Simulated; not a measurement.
**The zinc atom (singlet): density functionals in def2-TZVPP**

What do functionals of several rungs give for the zinc atom (singlet)?

Program: an electronic-structure code, Gaussian basis. Level of theory: def2-TZVPP, all electrons in the functionals, frozen cores in the correlation of double hybrids and RPA. These are calculated values, not measurements.

To be run: SPW92, PBE, BLYP, revPBE, r2SCAN, B97M-V, PBE0, B3LYP, r2SCANh, r2SCAN0, BHLYP, CAM-B3LYP, wB97X-V, wB97M-V, HSE06, B2PLYP, PBE-QIDH, RPA-PBE.

### 1 The atom

A free atom, in its lowest state of this spin that the program finds.

1 atom, charge 0, spin multiplicity 1.

No dispersion term is added; B97M-V, wB97X-V, wB97M-V hold VV10 nonlocal correlation. B3LYP takes the VWN-RPA correlation. HSE06 is the plane-wave form.

### 2 SPW92 (restricted)

File in.yaml:

```yaml
crystal:
  periodic: [false, false, false]
  atoms:
    - {symbol: Zn, position_ang: [0.000000, 0.000000, 0.000000]}
basis:
  gaussian: {orbitals: def2-TZVPP}
hamiltonian: {xc: {name: SPW92}}
```

Command:

```sh
> dft run in.yaml --threads 1 --pin off --events-out ev --progress --plain --max-ram 2393MiB
```

Log:

```text
Functional definition: SPW92
  name "SPW92"
  cite "Dirac, Proc. Camb. Phil. Soc. 26, 376 (1930) doi:10.1017/S0305004100016108"
  cite "Slater, Phys. Rev. 81, 385 (1951) doi:10.1103/PhysRev.81.385"
  cite "Perdew & Wang, Phys. Rev. B 45, 13244 (1992) doi:10.1103/PhysRevB.45.13244"
  exchange = slater_x
  correlation = pw_c
499 factors; their error is unknown
mean field evaluation 1: about -48340.0695 eV, gradient 3.8e1 eV
mean field evaluation 2: about -48336.3610 eV, gradient 8.7e1 eV
mean field evaluation 4: about -48340.9846 eV, gradient 4.8e-1 eV
mean field evaluation 8: about -48340.9772 eV, gradient 2.8e-5 eV
mean field -48340.97721909 eV, -1776.4981461103 hartree, gradient 3.3e-7 eV, S^2 0.000000; 0 other end points of the search recorded, 0 dependent functions left out
reference -48340.97724352 eV, -1776.4981470081 hartree; 15, 15 occupied and 49, 49 virtual orbitals, 499 factors
Total energy: -48340.97724352 eV, -1776.4981470081 hartree
```

It took 0.27 s on 1 thread of Intel Xeon Platinum 8375C at 2.90GHz, shared host.

### 3 PBE (restricted)

Edit in.yaml of step 2 so:

```diff
@@ -6,2 +6,3 @@
   gaussian: {orbitals: def2-TZVPP}
-hamiltonian: {xc: {name: SPW92}}
+hamiltonian: {xc: {name: PBE}}
+output: {orbitals: {seedname: orbitals}}
```

The command is unchanged.

Log:

```text
Functional definition: PBE
  name "PBE"
  cite "Perdew, Burke & Ernzerhof, Phys. Rev. Lett. 77, 3865 (1996) doi:10.1103/PhysRevLett.77.3865"
  parent pbe
  parameter kappa = 0.804
  parameter beta = 0.06672455060314922
  exchange = pbe_x(kappa = kappa, mu = beta*pi^2/3)
  correlation = pbe_c(beta = beta)
499 factors; their error is unknown
mean field evaluation 1: about -48411.8628 eV, gradient 3.4e1 eV
mean field evaluation 2: about -48408.9003 eV, gradient 7.8e1 eV
mean field evaluation 4: about -48412.5972 eV, gradient 3.9e-1 eV
mean field evaluation 8: about -48412.5899 eV, gradient 4.7e-5 eV
mean field -48412.58988954 eV, -1779.1298632087 hartree, gradient 1.1e-6 eV, S^2 0.000000; 0 other end points of the search recorded, 0 dependent functions left out
reference -48412.58991473 eV, -1779.1298641344 hartree; 15, 15 occupied and 49, 49 virtual orbitals, 499 factors
Total energy: -48412.58991473 eV, -1779.1298641344 hartree
```

Run time: 0.39 s. Hardware: 1 thread of Intel Xeon Platinum 8375C at 2.90GHz, shared host.

### 4 BLYP (restricted)

File in.yaml:

```yaml
crystal:
  periodic: [false, false, false]
  atoms:
    - {symbol: Zn, position_ang: [0.000000, 0.000000, 0.000000]}
basis:
  gaussian: {orbitals: def2-TZVPP}
hamiltonian: {xc: {name: BLYP}}
```

Launched as before.

Log:

```text
Functional definition: BLYP
  name "BLYP"
  cite "Becke, Phys. Rev. A 38, 3098 (1988) doi:10.1103/PhysRevA.38.3098"
  cite "Lee, Yang & Parr, Phys. Rev. B 37, 785 (1988) doi:10.1103/PhysRevB.37.785"
  parameter beta = 0.0042
  parameter a = 0.04918
  parameter b = 0.132
  parameter c = 0.2533
  parameter d = 0.349
  exchange = b88_x(beta = beta)
  correlation = lyp_c(a = a, b = b, c = c, d = d)
499 factors; their error is unknown
mean field evaluation 1: about -48421.6252 eV, gradient 3.6e1 eV
mean field evaluation 2: about -48418.1486 eV, gradient 8.4e1 eV
mean field evaluation 4: about -48422.4788 eV, gradient 4.2e-1 eV
mean field evaluation 8: about -48422.4715 eV, gradient 3.3e-5 eV
mean field -48422.47152139 eV, -1779.4930064810 hartree, gradient 3.3e-5 eV, S^2 0.000000; 0 other end points of the search recorded, 0 dependent functions left out
reference -48422.47172122 eV, -1779.4930138246 hartree; 15, 15 occupied and 49, 49 virtual orbitals, 499 factors
Total energy: -48422.47172122 eV, -1779.4930138246 hartree
```

Run time: 0.45 s. Hardware: 1 thread of Intel Xeon Platinum 8375C at 2.90GHz, shared host.

### 5 revPBE (restricted)

Edit in.yaml of step 4 so:

```diff
@@ -6,2 +6,2 @@
   gaussian: {orbitals: def2-TZVPP}
-hamiltonian: {xc: {name: BLYP}}
+hamiltonian: {xc: {name: revPBE}}
```

The command is unchanged.

Log:

```text
Functional definition: revPBE
  name "revPBE"
  cite "Zhang & Yang, Phys. Rev. Lett. 80, 890 (1998) doi:10.1103/PhysRevLett.80.890"
  cite "Perdew, Burke & Ernzerhof, Phys. Rev. Lett. 77, 3865 (1996) doi:10.1103/PhysRevLett.77.3865"
  parameter kappa = 1.245
  parameter beta = 0.06672455060314922
  exchange = pbe_x(kappa = kappa, mu = beta*pi^2/3)
  correlation = pbe_c(beta = beta)
499 factors; their error is unknown
mean field evaluation 1: about -48416.0107 eV, gradient 3.2e1 eV
mean field evaluation 2: about -48413.2674 eV, gradient 7.5e1 eV
mean field evaluation 4: about -48416.6925 eV, gradient 3.8e-1 eV
mean field evaluation 8: about -48416.6851 eV, gradient 5.3e-5 eV
mean field -48416.68512710 eV, -1779.2803604129 hartree, gradient 2.1e-6 eV, S^2 0.000000; 0 other end points of the search recorded, 0 dependent functions left out
reference -48416.68515823 eV, -1779.2803615571 hartree; 15, 15 occupied and 49, 49 virtual orbitals, 499 factors
Total energy: -48416.68515823 eV, -1779.2803615571 hartree
```

Wall time 0.39 s (1 thread of Intel Xeon Platinum 8375C at 2.90GHz, shared host).

### 6 r2SCAN (restricted)

Edit in.yaml of step 5 so:

```diff
@@ -6,2 +6,2 @@
   gaussian: {orbitals: def2-TZVPP}
-hamiltonian: {xc: {name: revPBE}}
+hamiltonian: {xc: {name: r2SCAN}}
```

Same command.

Log:

```text
Functional definition: r2SCAN
  name "r2SCAN"
  cite "Furness, Kaplan, Ning, Perdew & Sun, J. Phys. Chem. Lett. 11, 8208 (2020) doi:10.1021/acs.jpclett.0c02405"
  cite "Furness, Kaplan, Ning, Perdew & Sun, J. Phys. Chem. Lett. 11, 9248 (2020) doi:10.1021/acs.jpclett.0c03077"
  parent r2scan
  parameter k0 = 0.174
  parameter k1 = 0.065
  parameter a1 = 4.9479
  exchange = r2scan_x(k0 = k0, k1 = k1, a1 = a1)
  correlation = r2scan_c
499 factors; their error is unknown
mean field evaluation 1: about -48418.9008 eV, gradient 2.3e1 eV
mean field evaluation 2: about -48417.6879 eV, gradient 5.0e1 eV
mean field evaluation 4: about -48419.2459 eV, gradient 2.5e-1 eV
mean field evaluation 8: about -48419.2357 eV, gradient 7.7e-5 eV
mean field -48419.23569738 eV, -1779.3740921420 hartree, gradient 7.8e-5 eV, S^2 0.000000; 0 other end points of the search recorded, 0 dependent functions left out
reference -48419.23570566 eV, -1779.3740924462 hartree; 15, 15 occupied and 49, 49 virtual orbitals, 499 factors
Total energy: -48419.23570566 eV, -1779.3740924462 hartree
```

Run time: 0.72 s. Hardware: 1 thread of Intel Xeon Platinum 8375C at 2.90GHz, shared host.

### 7 B97M-V (restricted)

Edit in.yaml of step 6 so:

```diff
@@ -6,2 +6,2 @@
   gaussian: {orbitals: def2-TZVPP}
-hamiltonian: {xc: {name: r2SCAN}}
+hamiltonian: {xc: {name: B97M-V}}
```

The command is unchanged.

Log:

```text
Functional definition: B97M-V
  name "B97M-V"
  cite "Mardirossian & Head-Gordon, J. Chem. Phys. 142, 074111 (2015) doi:10.1063/1.4907719"
  cite "Becke, J. Chem. Phys. 107, 8554 (1997) doi:10.1063/1.475007"
  cite "Vydrov & Van Voorhis, J. Chem. Phys. 133, 244103 (2010) doi:10.1063/1.3521275"
  # Of w^i u^j: cxij and so on, Table III.
  parameter cx00 = 1.000
  parameter cx01 = 1.308
  parameter cx02 = 1.901
  parameter cx10 = 0.416
  parameter cx11 = 3.070
  parameter css00 = 1.000
  parameter css02 = -1.855
  parameter css10 = -5.668
  parameter css32 = -20.497
  parameter css42 = -20.364
  parameter cos00 = 1.000
  parameter cos01 = 1.573
  parameter cos03 = -6.298
  parameter cos10 = 2.535
  parameter cos32 = -6.427
  parameter b = 6.0
  parameter c = 0.01
  gx(w, u) = cx00 + cx01*u + cx02*u^2 + (cx10 + cx11*u)*w
  gss(w, u) = css00 + css02*u^2 + css10*w + (css32*w^3 + css42*w^4)*u^2
  gos(w, u) = cos00 + cos01*u + cos03*u^3 + cos10*w + cos32*w^3*u^2
  exchange = spin_sum(e_x_unif_s*gx(b97_w, b97_u_x))
  correlation = spin_sum(e_c_pw_mod_same_spin*gss(b97_w, b97_u_same))
      + integral(e_c_pw_mod_opposite_spin*gos(b97_w_opposite, b97_u_opposite)) + vv10(b, c)
499 factors; their error is unknown
mean field evaluation 1: about -48409.9204 eV, gradient 1.8e1 eV
mean field evaluation 2: about -48409.1530 eV, gradient 4.0e1 eV
mean field evaluation 4: about -48410.1409 eV, gradient 9.0e-2 eV
mean field evaluation 8: about -48410.1332 eV, gradient 7.5e-5 eV
mean field -48410.13315714 eV, -1779.0395799580 hartree, gradient 7.5e-5 eV, S^2 0.000000; 0 other end points of the search recorded, 0 dependent functions left out
reference -48410.13319256 eV, -1779.0395812598 hartree; 15, 15 occupied and 49, 49 virtual orbitals, 499 factors
Total energy: -48410.13319256 eV, -1779.0395812598 hartree
```

Run time: 1.3 s. Hardware: 1 thread of Intel Xeon Platinum 8375C at 2.90GHz, shared host.

### 8 PBE0 (restricted)

Edit in.yaml of step 7 so:

```diff
@@ -6,2 +6,3 @@
   gaussian: {orbitals: def2-TZVPP}
-hamiltonian: {xc: {name: B97M-V}}
+hamiltonian: {xc: {name: PBE0}}
+output: {orbitals: {seedname: orbitals}}
```

The command is unchanged.

Log:

```text
Functional definition: PBE0
  name "PBE0"
  cite "Adamo & Barone, J. Chem. Phys. 110, 6158 (1999) doi:10.1063/1.478522"
  cite "Perdew, Burke & Ernzerhof, Phys. Rev. Lett. 77, 3865 (1996) doi:10.1103/PhysRevLett.77.3865"
  parent pbe
  parameter a = 0.25
  parameter kappa = 0.804
  parameter beta = 0.06672455060314922
  exchange = (1 - a)*pbe_x(kappa = kappa, mu = beta*pi^2/3) + a*exact_x
  correlation = pbe_c(beta = beta)
584 factors; their error is unknown
mean field evaluation 1: about -48412.7282 eV, gradient 1.7e1 eV
mean field evaluation 2: about -48412.3050 eV, gradient 3.2e1 eV
mean field evaluation 4: about -48412.8981 eV, gradient 1.6e-1 eV
mean field evaluation 8: about -48412.9806 eV, gradient 4.0e-4 eV
mean field -48412.98063596 eV, -1779.1442228745 hartree, gradient 5.1e-6 eV, S^2 0.000000; 0 other end points of the search recorded, 0 dependent functions left out
reference -48412.98065405 eV, -1779.1442235394 hartree; 15, 15 occupied and 49, 49 virtual orbitals, 584 factors
Total energy: -48412.98065405 eV, -1779.1442235394 hartree
```

Run time: 0.48 s. Hardware: 1 thread of Intel Xeon Platinum 8375C at 2.90GHz, shared host.

### 9 B3LYP (restricted)

File in.yaml:

```yaml
crystal:
  periodic: [false, false, false]
  atoms:
    - {symbol: Zn, position_ang: [0.000000, 0.000000, 0.000000]}
basis:
  gaussian: {orbitals: def2-TZVPP}
hamiltonian: {xc: {name: B3LYP}}
```

Launched as before.

Log:

```text
Functional definition: B3LYP
  name "B3LYP"
  cite "Stephens, Devlin, Chabalowski & Frisch, J. Phys. Chem. 98, 11623 (1994) doi:10.1021/j100096a001"
  cite "Becke, Phys. Rev. A 38, 3098 (1988) doi:10.1103/PhysRevA.38.3098"
  cite "Lee, Yang & Parr, Phys. Rev. B 37, 785 (1988) doi:10.1103/PhysRevB.37.785"
  cite "Vosko, Wilk & Nusair, Can. J. Phys. 58, 1200 (1980) doi:10.1139/p80-159"
  parameter a0 = 0.2
  parameter ax = 0.72
  parameter ac = 0.81
  exchange = (1 - a0 - ax)*slater_x + ax*b88_x + a0*exact_x
  correlation = (1 - ac)*vwn_rpa_c + ac*lyp_c
564 factors; their error is unknown
mean field evaluation 1: about -48421.0479 eV, gradient 2.1e1 eV
mean field evaluation 2: about -48420.2877 eV, gradient 4.2e1 eV
mean field evaluation 4: about -48421.3127 eV, gradient 1.3e-1 eV
mean field evaluation 8: about -48421.3768 eV, gradient 7.2e-5 eV
mean field -48421.37680448 eV, -1779.4527763765 hartree, gradient 7.2e-5 eV, S^2 0.000000; 0 other end points of the search recorded, 0 dependent functions left out
reference -48421.37695100 eV, -1779.4527817612 hartree; 15, 15 occupied and 49, 49 virtual orbitals, 564 factors
Total energy: -48421.37695100 eV, -1779.4527817612 hartree
```

It took 0.51 s on 1 thread of Intel Xeon Platinum 8375C at 2.90GHz, shared host.

### 10 r2SCANh (restricted)

Edit in.yaml of step 9 so:

```diff
@@ -6,2 +6,2 @@
   gaussian: {orbitals: def2-TZVPP}
-hamiltonian: {xc: {name: B3LYP}}
+hamiltonian: {xc: {name: r2SCANh}}
```

Launched as before.

Log:

```text
Functional definition: r2SCANh
  name "r2SCANh"
  cite "Bursch, Neugebauer, Ehlert & Grimme, J. Chem. Phys. 156, 134105 (2022) doi:10.1063/5.0086040"
  cite "Furness, Kaplan, Ning, Perdew & Sun, J. Phys. Chem. Lett. 11, 8208 (2020) doi:10.1021/acs.jpclett.0c02405"
  cite "Furness, Kaplan, Ning, Perdew & Sun, J. Phys. Chem. Lett. 11, 9248 (2020) doi:10.1021/acs.jpclett.0c03077"
  parent r2scan
  parameter a = 0.1
  parameter k0 = 0.174
  parameter k1 = 0.065
  parameter a1 = 4.9479
  exchange = (1 - a)*r2scan_x(k0 = k0, k1 = k1, a1 = a1) + a*exact_x
  correlation = r2scan_c
521 factors; their error is unknown
mean field evaluation 1: about -48418.5824 eV, gradient 1.8e1 eV
mean field evaluation 2: about -48417.9889 eV, gradient 3.6e1 eV
mean field evaluation 4: about -48418.7860 eV, gradient 2.1e-1 eV
mean field evaluation 8: about -48418.8118 eV, gradient 1.5e-4 eV
mean field -48418.81181009 eV, -1779.3585145713 hartree, gradient 1.3e-5 eV, S^2 0.000000; 0 other end points of the search recorded, 0 dependent functions left out
reference -48418.81181757 eV, -1779.3585148464 hartree; 15, 15 occupied and 49, 49 virtual orbitals, 521 factors
Total energy: -48418.81181757 eV, -1779.3585148464 hartree
```

Wall time 0.81 s (1 thread of Intel Xeon Platinum 8375C at 2.90GHz, shared host).

### 11 r2SCAN0 (restricted)

Edit in.yaml of step 10 so:

```diff
@@ -6,2 +6,2 @@
   gaussian: {orbitals: def2-TZVPP}
-hamiltonian: {xc: {name: r2SCANh}}
+hamiltonian: {xc: {name: r2SCAN0}}
```

Same command.

Log:

```text
Functional definition: r2SCAN0
  name "r2SCAN0"
  cite "Bursch, Neugebauer, Ehlert & Grimme, J. Chem. Phys. 156, 134105 (2022) doi:10.1063/5.0086040"
  cite "Furness, Kaplan, Ning, Perdew & Sun, J. Phys. Chem. Lett. 11, 8208 (2020) doi:10.1021/acs.jpclett.0c02405"
  cite "Furness, Kaplan, Ning, Perdew & Sun, J. Phys. Chem. Lett. 11, 9248 (2020) doi:10.1021/acs.jpclett.0c03077"
  parent r2scan
  parameter a = 0.25
  parameter k0 = 0.174
  parameter k1 = 0.065
  parameter a1 = 4.9479
  exchange = (1 - a)*r2scan_x(k0 = k0, k1 = k1, a1 = a1) + a*exact_x
  correlation = r2scan_c
584 factors; their error is unknown
mean field evaluation 1: about -48418.0321 eV, gradient 1.2e1 eV
mean field evaluation 2: about -48417.8487 eV, gradient 2.1e1 eV
mean field evaluation 4: about -48418.1214 eV, gradient 1.9e-1 eV
mean field evaluation 8: about -48418.2021 eV, gradient 4.9e-4 eV
mean field -48418.20209137 eV, -1779.3361078217 hartree, gradient 8.5e-6 eV, S^2 0.000000; 0 other end points of the search recorded, 0 dependent functions left out
reference -48418.20209768 eV, -1779.3361080537 hartree; 15, 15 occupied and 49, 49 virtual orbitals, 584 factors
Total energy: -48418.20209768 eV, -1779.3361080537 hartree
```

Wall time 0.84 s (1 thread of Intel Xeon Platinum 8375C at 2.90GHz, shared host).

### 12 BHLYP (restricted)

Edit in.yaml of step 11 so:

```diff
@@ -6,2 +6,2 @@
   gaussian: {orbitals: def2-TZVPP}
-hamiltonian: {xc: {name: r2SCAN0}}
+hamiltonian: {xc: {name: BHLYP}}
```

Same command.

Log:

```text
Functional definition: BHLYP
  name "BHLYP"
  cite "Becke, J. Chem. Phys. 98, 1372 (1993) doi:10.1063/1.464304"
  cite "Becke, Phys. Rev. A 38, 3098 (1988) doi:10.1103/PhysRevA.38.3098"
  cite "Lee, Yang & Parr, Phys. Rev. B 37, 785 (1988) doi:10.1103/PhysRevB.37.785"
  parameter a = 0.5
  exchange = (1 - a)*b88_x + a*exact_x
  correlation = lyp_c
640 factors; their error is unknown
mean field evaluation 1: about -48418.5511 eV, gradient 8.4e0 eV
mean field evaluation 2: about -48418.4964 eV, gradient 1.3e1 eV
mean field evaluation 4: about -48418.5940 eV, gradient 8.5e-2 eV
mean field evaluation 8: about -48418.7669 eV, gradient 6.9e-6 eV
mean field -48418.76690816 eV, -1779.3568644560 hartree, gradient 8.4e-6 eV, S^2 0.000000; 0 other end points of the search recorded, 0 dependent functions left out
reference -48418.76700282 eV, -1779.3568679347 hartree; 15, 15 occupied and 49, 49 virtual orbitals, 640 factors
Total energy: -48418.76700282 eV, -1779.3568679347 hartree
```

Wall time 0.54 s (1 thread of Intel Xeon Platinum 8375C at 2.90GHz, shared host).

### 13 CAM-B3LYP (restricted)

Edit in.yaml of step 12 so:

```diff
@@ -6,2 +6,2 @@
   gaussian: {orbitals: def2-TZVPP}
-hamiltonian: {xc: {name: BHLYP}}
+hamiltonian: {xc: {name: CAM-B3LYP}}
```

Launched as before.

Log:

```text
Functional definition: CAM-B3LYP
  name "CAM-B3LYP"
  cite "Yanai, Tew & Handy, Chem. Phys. Lett. 393, 51 (2004) doi:10.1016/j.cplett.2004.06.011"
  cite "Iikura, Tsuneda, Yanai & Hirao, J. Chem. Phys. 115, 3540 (2001) doi:10.1063/1.1383587"
  cite "Becke, Phys. Rev. A 38, 3098 (1988) doi:10.1103/PhysRevA.38.3098"
  cite "Lee, Yang & Parr, Phys. Rev. B 37, 785 (1988) doi:10.1103/PhysRevB.37.785"
  cite "Vosko, Wilk & Nusair, Can. J. Phys. 58, 1200 (1980) doi:10.1139/p80-159"
  parameter alpha = 0.19
  parameter beta = 0.46
  parameter omega = 0.33/bohr
  parameter ac = 0.81
  # Exact exchange under (alpha + beta erf(omega r))/r, Becke's under what is left of 1/r.
  exchange = (1 - alpha - beta)*b88_x + beta*b88_x_sr(omega) + alpha*exact_x + beta*exact_x_lr(omega)
  correlation = (1 - ac)*vwn5_c + ac*lyp_c
546 factors; their error is unknown
70 factors; integrals over basis functions are off by at most 1.2e-4 eV
mean field evaluation 1: about -48422.6374 eV, gradient 1.7e1 eV
mean field evaluation 2: about -48422.2964 eV, gradient 3.0e1 eV
mean field evaluation 4: about -48422.8180 eV, gradient 2.2e-1 eV
mean field evaluation 8: about -48422.8786 eV, gradient 4.8e-2 eV
mean field -48422.87855202 eV, -1779.5079645809 hartree, gradient 1.5e-6 eV, S^2 0.000000; 0 other end points of the search recorded, 0 dependent functions left out
reference -48422.87862313 eV, -1779.5079671942 hartree; 15, 15 occupied and 49, 49 virtual orbitals, 546 factors
Total energy: -48422.87862313 eV, -1779.5079671942 hartree
```

It took 0.63 s on 1 thread of Intel Xeon Platinum 8375C at 2.90GHz, shared host.

### 14 wB97X-V (restricted)

Edit in.yaml of step 13 so:

```diff
@@ -6,2 +6,2 @@
   gaussian: {orbitals: def2-TZVPP}
-hamiltonian: {xc: {name: CAM-B3LYP}}
+hamiltonian: {xc: {name: wB97X-V}}
```

The command is unchanged.

Log:

```text
Functional definition: wB97X-V
  name "wB97X-V"
  cite "Mardirossian & Head-Gordon, Phys. Chem. Chem. Phys. 16, 9904 (2014) doi:10.1039/C3CP54374A"
  cite "Becke, J. Chem. Phys. 107, 8554 (1997) doi:10.1063/1.475007"
  cite "Vydrov & Van Voorhis, J. Chem. Phys. 133, 244103 (2010) doi:10.1063/1.3521275"
  parameter omega = 0.3/bohr
  parameter cx = 0.167
  parameter cx1 = 0.603
  parameter cx2 = 1.194
  parameter css0 = 0.556
  parameter css1 = -0.257
  parameter cos0 = 1.219
  parameter cos1 = -1.850
  parameter b = 6.0
  parameter c = 0.01
  exchange = spin_sum(e_x_unif_sr(omega)*poly(b97_u_x, 1 - cx, cx1, cx2)) + cx*exact_x_sr(omega) + exact_x_lr(omega)
  correlation = spin_sum(e_c_pw_same_spin*poly(b97_u_same, css0, css1))
      + integral(e_c_pw_opposite_spin*poly(b97_u_opposite, cos0, cos1)) + vv10(b, c)
536 factors; their error is unknown
69 factors; integrals over basis functions are off by at most 5.0e-5 eV
mean field evaluation 1: about -48414.8344 eV, gradient 1.4e1 eV
mean field evaluation 2: about -48414.6789 eV, gradient 2.2e1 eV
mean field evaluation 4: about -48414.9637 eV, gradient 1.8e-1 eV
mean field evaluation 8: about -48415.0159 eV, gradient 2.6e-4 eV
mean field -48415.01591948 eV, -1779.2190181644 hartree, gradient 4.4e-6 eV, S^2 0.000000; 0 other end points of the search recorded, 0 dependent functions left out
reference -48415.01591831 eV, -1779.2190181214 hartree; 15, 15 occupied and 49, 49 virtual orbitals, 536 factors
Total energy: -48415.01591831 eV, -1779.2190181214 hartree
```

It took 1.2 s on 1 thread of Intel Xeon Platinum 8375C at 2.90GHz, shared host.

### 15 wB97M-V (restricted)

Edit in.yaml of step 14 so:

```diff
@@ -6,2 +6,3 @@
   gaussian: {orbitals: def2-TZVPP}
-hamiltonian: {xc: {name: wB97X-V}}
+hamiltonian: {xc: {name: wB97M-V}}
+output: {orbitals: {seedname: orbitals}}
```

Launched as before.

Log:

```text
Functional definition: wB97M-V
  name "wB97M-V"
  cite "Mardirossian & Head-Gordon, J. Chem. Phys. 144, 214110 (2016) doi:10.1063/1.4952647"
  cite "Becke, J. Chem. Phys. 107, 8554 (1997) doi:10.1063/1.475007"
  cite "Vydrov & Van Voorhis, J. Chem. Phys. 133, 244103 (2010) doi:10.1063/1.3521275"
  # Of w^i u^j: cxij and so on, Table III.
  parameter omega = 0.3/bohr
  parameter cx = 0.15
  parameter cx01 = 1.007
  parameter cx10 = 0.259
  parameter css00 = 0.443
  parameter css04 = -1.437
  parameter css10 = -4.535
  parameter css20 = -3.390
  parameter css43 = 4.278
  parameter cos00 = 1.000
  parameter cos10 = 1.358
  parameter cos20 = 2.924
  parameter cos21 = -8.812
  parameter cos60 = -1.390
  parameter cos61 = 9.142
  parameter b = 6.0
  parameter c = 0.01
  gx(w, u) = 1 - cx + cx01*u + cx10*w
  gss(w, u) = css00 + css04*u^4 + css10*w + css20*w^2 + css43*w^4*u^3
  gos(w, u) = cos00 + cos10*w + (cos20 + cos21*u)*w^2 + (cos60 + cos61*u)*w^6
  exchange = spin_sum(e_x_unif_sr(omega)*gx(b97_w, b97_u_x)) + cx*exact_x_sr(omega) + exact_x_lr(omega)
  correlation = spin_sum(e_c_pw_mod_same_spin*gss(b97_w, b97_u_same))
      + integral(e_c_pw_mod_opposite_spin*gos(b97_w_opposite, b97_u_opposite)) + vv10(b, c)
536 factors; their error is unknown
69 factors; integrals over basis functions are off by at most 5.0e-5 eV
mean field evaluation 1: about -48416.9703 eV, gradient 1.5e1 eV
mean field evaluation 2: about -48416.8097 eV, gradient 2.3e1 eV
mean field evaluation 4: about -48417.1056 eV, gradient 1.9e-1 eV
mean field evaluation 8: about -48417.1516 eV, gradient 1.8e-4 eV
mean field -48417.15163223 eV, -1779.2975041602 hartree, gradient 5.1e-6 eV, S^2 0.000000; 0 other end points of the search recorded, 0 dependent functions left out
reference -48417.15166141 eV, -1779.2975052326 hartree; 15, 15 occupied and 49, 49 virtual orbitals, 536 factors
Total energy: -48417.15166141 eV, -1779.2975052326 hartree
```

Run time: 1.3 s. Hardware: 1 thread of Intel Xeon Platinum 8375C at 2.90GHz, shared host.

(Continued in part 2 of 2.)
